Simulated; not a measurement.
# In4GeSb2Te: single points about a listed cell

How do energy, forces, pressure and gap of In4GeSb2Te change under swapped elements? Each case is one self-consistent run.

Computed with an electronic-structure code (DFT PBE, scalar-relativistic, plane waves, PAW, unless a step's input says otherwise).

## Step 1: The structure to begin with

Symmetry: I-42m, No. 121, tetragonal system. The conventional cell has a = 6.563 Å, b = 6.563 Å, c = 13.114 Å, α = 90.00°, β = 90.00°, γ = 90.00°. In (site symmetry m) has 1 Ge at 2.66 Å and 2 Sb at 2.87 Å and 1 Te at 2.99 Å as nearest neighbours. Ge (site symmetry -42m) has 4 In at 2.66 Å as nearest neighbours. Sb (site symmetry -4) has 4 In at 2.87 Å as nearest neighbours. Te (site symmetry -42m) is surrounded by 4 In at 2.99 Å.

Structure file:

```
In Ge Sb Te
1.0
    -3.28172    3.28172    6.55724
     3.28172   -3.28172    6.55724
     3.28172    3.28172   -6.55724
In Ge Sb Te
4 1 2 1
Cartesian
  1.5025 1.5025 8.1650
  -1.5025 1.5025 4.9495
  1.7792 1.7792 1.6077
  1.5025 -1.5025 4.9495
  0.0000 0.0000 6.5572
  3.2817 0.0000 3.2786
  0.0000 3.2817 3.2786
  0.0000 0.0000 0.0000
```

The structure comes from the Materials Project (structure only).

## Step 2: The listed cell as it stands

The input, input.yaml:

```yaml
crystal:
  lattice:
    - [-3.2817245, 3.2817245, 6.55724]
    - [3.2817245, -3.2817245, 6.55724]
    - [3.2817245, 3.2817245, -6.55724]
  atoms:
    - { symbol: In, position: [0.851509, 0.851509, 0.457837] }
    - { symbol: In, position: [0.606328, 0.148491, 0.0] }
    - { symbol: In, position: [0.393672, 0.393672, 0.542163] }
    - { symbol: In, position: [0.148491, 0.606328, 0.0] }
    - { symbol: Ge, position: [0.5, 0.5, 0.0] }
    - { symbol: Sb, position: [0.25, 0.75, 0.5] }
    - { symbol: Sb, position: [0.75, 0.25, 0.5] }
    - { symbol: Te, position: [0.0, 0.0, 0.0] }
basis:
  ecutwfc: 420
kpoints:
  mp_grid: { grid: [8, 8, 8] }
hamiltonian:
  xc: pbe
scf:
  occupations: { method: gaussian, width: 0.1 }
output:
  forces: true
  stress: true
  eigenvalues: true
  populations: true
```

On the command line:

```bash
dft run input.yaml --threads 1 --pin off --max-ram 2560MiB --backend cpu --events-out ev --progress --plain --runs-dir out
```

Log, cut to the lines that bear on the results:

```text
Warning: RAYON_NUM_THREADS=1 ignored (pool sized by the plan → 1); use --threads N
[...]
Pseudopotentials: kind: paw
Pseudopotential: In, paw, valence charge 13, recommended cutoff 420 eV (normal), In.paw
Pseudopotential: Ge, paw, valence charge 14, recommended cutoff 420 eV (normal), Ge.paw
Pseudopotential: Sb, paw, valence charge 15, recommended cutoff 420 eV (normal), Sb.paw
Pseudopotential: Te, paw, valence charge 16, recommended cutoff 420 eV (normal), Te.paw
Functional definition: PBE
[...]
Crystal: 8 atoms, lattice volume = 282.478 Å³
Basis set: ecut = 420 eV, 5541 PW (Γ), exchange–correlation on 108×108×108 points (8 copies of the dense FFT grid, shifted against one another)
Bands: 68, of which v1, the nominal top of the filled ones, is band 56 counted from 1 (55 counted from 0)
Symmetry: 8 space group operations
Space group: I-42m (ITA 121), of the structure as read, at distance tolerance 6.6e-5 Å
k-points: 59 of 512 (time reversal used)
[...]
SCF iter   1: F=—  HF=-46636.393216 eV  |F-HF|=—  |Δ(HF+E_count)|=         —  Δρ=1.40e-3  dr2=1.19e-2  ethr=1.77e-3  ⟨swp⟩=7.0  Hψ=15798  notcnv=0  defer=1
[...]
SCF iter   8: F=-46636.384440 eV  HF=-46636.384440 eV  |F-HF|=2.01e-8  |Δ(HF+E_count)|=   2.64e-7  Δρ=1.51e-6  dr2=7.64e-9  ethr=8.93e-11  ⟨swp⟩=10.2  Hψ=19008  notcnv=0
[...]
SCF converged after 8 iterations
Free energy (F): -46636.384440 eV
[...]
E sigma→0 (E₀):  -46636.384191 eV
Entropy (-TS):   -0.000498 eV (-0.062 meV/atom)
Fermi energy:    6.477073 eV
[...]
--- Forces (eV/Å), atoms counted from 1 ---
  atom   1  In     0.00153634     0.00153634     0.01492059
  atom   2  In    -0.00153634     0.00153634    -0.01492059
  atom   3  In    -0.00153634    -0.00153634     0.01492059
  atom   4  In     0.00153634    -0.00153634    -0.01492059
  atom   5  Ge     0.00000000    -0.00000000     0.00000000
  atom   6  Sb     0.00000000     0.00000000     0.00000000
  atom   7  Sb     0.00000000    -0.00000000     0.00000000
  atom   8  Te     0.00000000     0.00000000     0.00000000
[...]
--- Stress (GPa, compression-positive) ---
        0.009274      -0.000000       0.000000
        0.000000       0.009274      -0.000000
        0.000000      -0.000000       0.064565
  P = ⅓ Tr σ = 0.0277 GPa (0.277 kbar)
--- Band table (eV; the first three rows and the last of 59) ---
[...]
--- Löwdin populations: 8 sites ---
  site symbol       q [e]
     0     In     12.9361
     1     In     12.9361
     2     In     12.9361
     3     In     12.9361
     4     Ge     14.2813
     5     Sb     14.9485
     6     Sb     14.9485
     7     Te     15.9263
  spilling = 0.001348 (of n_electrons = 112.000000)
```

Run time: 3.9 min. Hardware: 1 thread of Intel Xeon at 2.50GHz (Skylake/Cascade Lake), shared host; peak memory 1.1 GiB.

Per atom:

```csv
atom,Löwdin electrons
In1,12.94
In2,12.94
In3,12.94
In4,12.94
Ge5,14.28
Sb6,14.95
Sb7,14.95
Te8,15.93
```

The Löwdin counts miss 0.15 of the 112 electrons, which the atomic orbitals do not span, so they are no charges.

## Step 3: Substitution of an element, cell strained: In → Sc, probe on a coarse mesh

What differs from the listed cell: Sc takes all sites of In, and lengths are scaled by 1.061 as a first guess of the size; strain xx, yy, zz, yz, xz, xy = +1.5, +1.5, +7.5, +0.0, +0.0, +0.0 %; atoms moved by 0.10 Å root mean square, at most 0.14 Å.

The input, input.yaml:

```yaml
crystal:
  lattice:
    - [-3.5324157199, 3.5324157199, 7.4755307147]
    - [3.5324157199, -3.5324157199, 7.4755307147]
    - [3.5324157199, 3.5324157199, -7.4755307147]
  atoms:
    - { symbol: Sc, position: [0.8487739292, 0.8487739292, 0.4716065279] }
    - { symbol: Sc, position: [0.6228325986, 0.1512260708, 0.0] }
    - { symbol: Sc, position: [0.3771674014, 0.3771674014, 0.5283934721] }
    - { symbol: Sc, position: [0.1512260708, 0.6228325986, 0.0] }
    - { symbol: Ge, position: [0.5, 0.5, 0.0] }
    - { symbol: Sb, position: [0.25, 0.75, 0.5] }
    - { symbol: Sb, position: [0.75, 0.25, 0.5] }
    - { symbol: Te, position: [0.0, 0.0, 0.0] }
basis:
  ecutwfc: 420
kpoints:
  mp_grid: { grid: [4, 4, 4] }
hamiltonian:
  xc: pbe
scf:
  occupations: { method: gaussian, width: 0.1 }
output:
  forces: true
  stress: true
  eigenvalues: true
```

On the command line:

```bash
dft run input.yaml --threads 1 --pin off --max-ram 2560MiB --backend cpu --events-out ev --progress --plain --runs-dir out
```

Log, cut to the lines that bear on the results:

```text
[...]
SCF converged after 9 iterations
Free energy (F): -32787.952908 eV
[...]
E sigma→0 (E₀):  -32787.952908 eV
Fermi energy:    3.616850 eV
[...]
--- Forces (eV/Å), atoms counted from 1 ---
  atom   1  Sc    -0.17962905    -0.17962905     0.53246110
  atom   2  Sc     0.17962905    -0.17962905    -0.53246110
  atom   3  Sc     0.17962905     0.17962905     0.53246110
  atom   4  Sc    -0.17962905     0.17962905    -0.53246110
  atom   5  Ge    -0.00000000     0.00000000    -0.00000000
  atom   6  Sb     0.00000000     0.00000000     0.00000000
  atom   7  Sb     0.00000000    -0.00000000     0.00000000
  atom   8  Te     0.00000000     0.00000000    -0.00000000
[...]
--- Stress (GPa, compression-positive) ---
       -6.551720       0.000000       0.000000
        0.000000      -6.551720      -0.000000
        0.000000       0.000000      -7.994050
  P = ⅓ Tr σ = -7.0325 GPa (-70.325 kbar)
--- Band table (eV; the first three rows and the last of 13) ---
[...]
```

It took 52 s on 1 thread of Intel Xeon at 2.50GHz (Skylake/Cascade Lake), shared host; peak memory 0.76 GiB.

## Step 4: One element swapped, cell strained: In → Sc

Changes to input.yaml since step 3:

```diff
@@ -17,3 +17,3 @@
 kpoints:
-  mp_grid: { grid: [4, 4, 4] }
+  mp_grid: { grid: [6, 6, 6] }
 hamiltonian:
@@ -21,3 +21,3 @@
 scf:
-  occupations: { method: gaussian, width: 0.1 }
+  occupations: { method: gaussian, width: 0.02 }
 output:
@@ -26 +26,2 @@
   eigenvalues: true
+  populations: true
```

On the command line:

```bash
dft run input.yaml --threads 1 --pin off --max-ram 2560MiB --backend cpu --events-out ev --progress --plain --runs-dir out
```

Log, cut to the lines that bear on the results:

```text
Warning: RAYON_NUM_THREADS=1 ignored (pool sized by the plan → 1); use --threads N
[...]
[... 1 set-up line as earlier in the session ...]
Pseudopotential: Sc, paw, valence charge 11, recommended cutoff 420 eV (normal), Sc.paw
[... 4 set-up lines as earlier in the session ...]
[...]
Crystal: 8 atoms, lattice volume = 373.118 Å³
Basis set: ecut = 420 eV, 7333 PW (Γ), exchange–correlation on 128×128×128 points (8 copies of the dense FFT grid, shifted against one another)
Bands: 63, of which v1, the nominal top of the filled ones, is band 52 counted from 1 (51 counted from 0)
[... 1 set-up line as earlier in the session ...]
[...]
  atom   1  Sc    -0.17959025    -0.17959025     0.53239178
  atom   2  Sc     0.17959025    -0.17959025    -0.53239178
  atom   3  Sc     0.17959025     0.17959025     0.53239178
  atom   4  Sc    -0.17959025     0.17959025    -0.53239178
  atom   5  Ge     0.00000000     0.00000000     0.00000000
  atom   6  Sb     0.00000000     0.00000000    -0.00000000
  atom   7  Sb     0.00000000    -0.00000000    -0.00000000
  atom   8  Te    -0.00000000    -0.00000000     0.00000000
[...]
--- Stress (GPa, compression-positive) ---
       -6.551812       0.000000       0.000000
        0.000000      -6.551812       0.000000
       -0.000000       0.000000      -7.993852
  P = ⅓ Tr σ = -7.0325 GPa (-70.325 kbar)
--- Band table (eV; the first three rows and the last of 30) ---
[...]
--- Löwdin populations: 8 sites ---
  site symbol       q [e]
     0     Sc     10.0649
     1     Sc     10.0649
     2     Sc     10.0649
     3     Sc     10.0649
     4     Ge     15.1393
     5     Sb     15.8155
     6     Sb     15.8155
     7     Te     16.6373
  spilling = 0.003199 (of n_electrons = 104.000000)
```

It took 2.5 min on 1 thread of Intel Xeon at 2.50GHz (Skylake/Cascade Lake), shared host; peak memory 0.96 GiB.

Per atom:

```csv
atom,Löwdin electrons
Sc1,10.07
Sc2,10.07
Sc3,10.07
Sc4,10.07
Ge5,15.14
Sb6,15.82
Sb7,15.82
Te8,16.64
```

The Löwdin counts miss 0.33 of the 104 electrons, which the atomic orbitals do not span, so they are no charges.

## Step 5: Summary of results

| step | case | energy (meV/atom) | pressure (GPa) | largest force (eV/Å) | gap on the mesh (eV) |
| --- | --- | --- | --- | --- | --- |
|  | listed cell | 0 | 0.0 | 0.02 | 0.00 |
| 4 | one element swapped, cell strained: In → Sc | n/a | -7.0 | 0.59 | 0.79 |

Energies are counted from the listed cell, with the smearing taken to zero. Other atoms or functionals have another zero of energy (n/a). A gap of 0.00 means none on the mesh at this level.

In words: The listed cell carries 0.0 GPa and forces up to 0.02 eV/Å at this level, so it is close to this functional's equilibrium. Spin-orbit coupling is left out, which matters for the bands of Sb, Te.

These are semilocal Kohn-Sham gaps, which aren't the measured quantity.
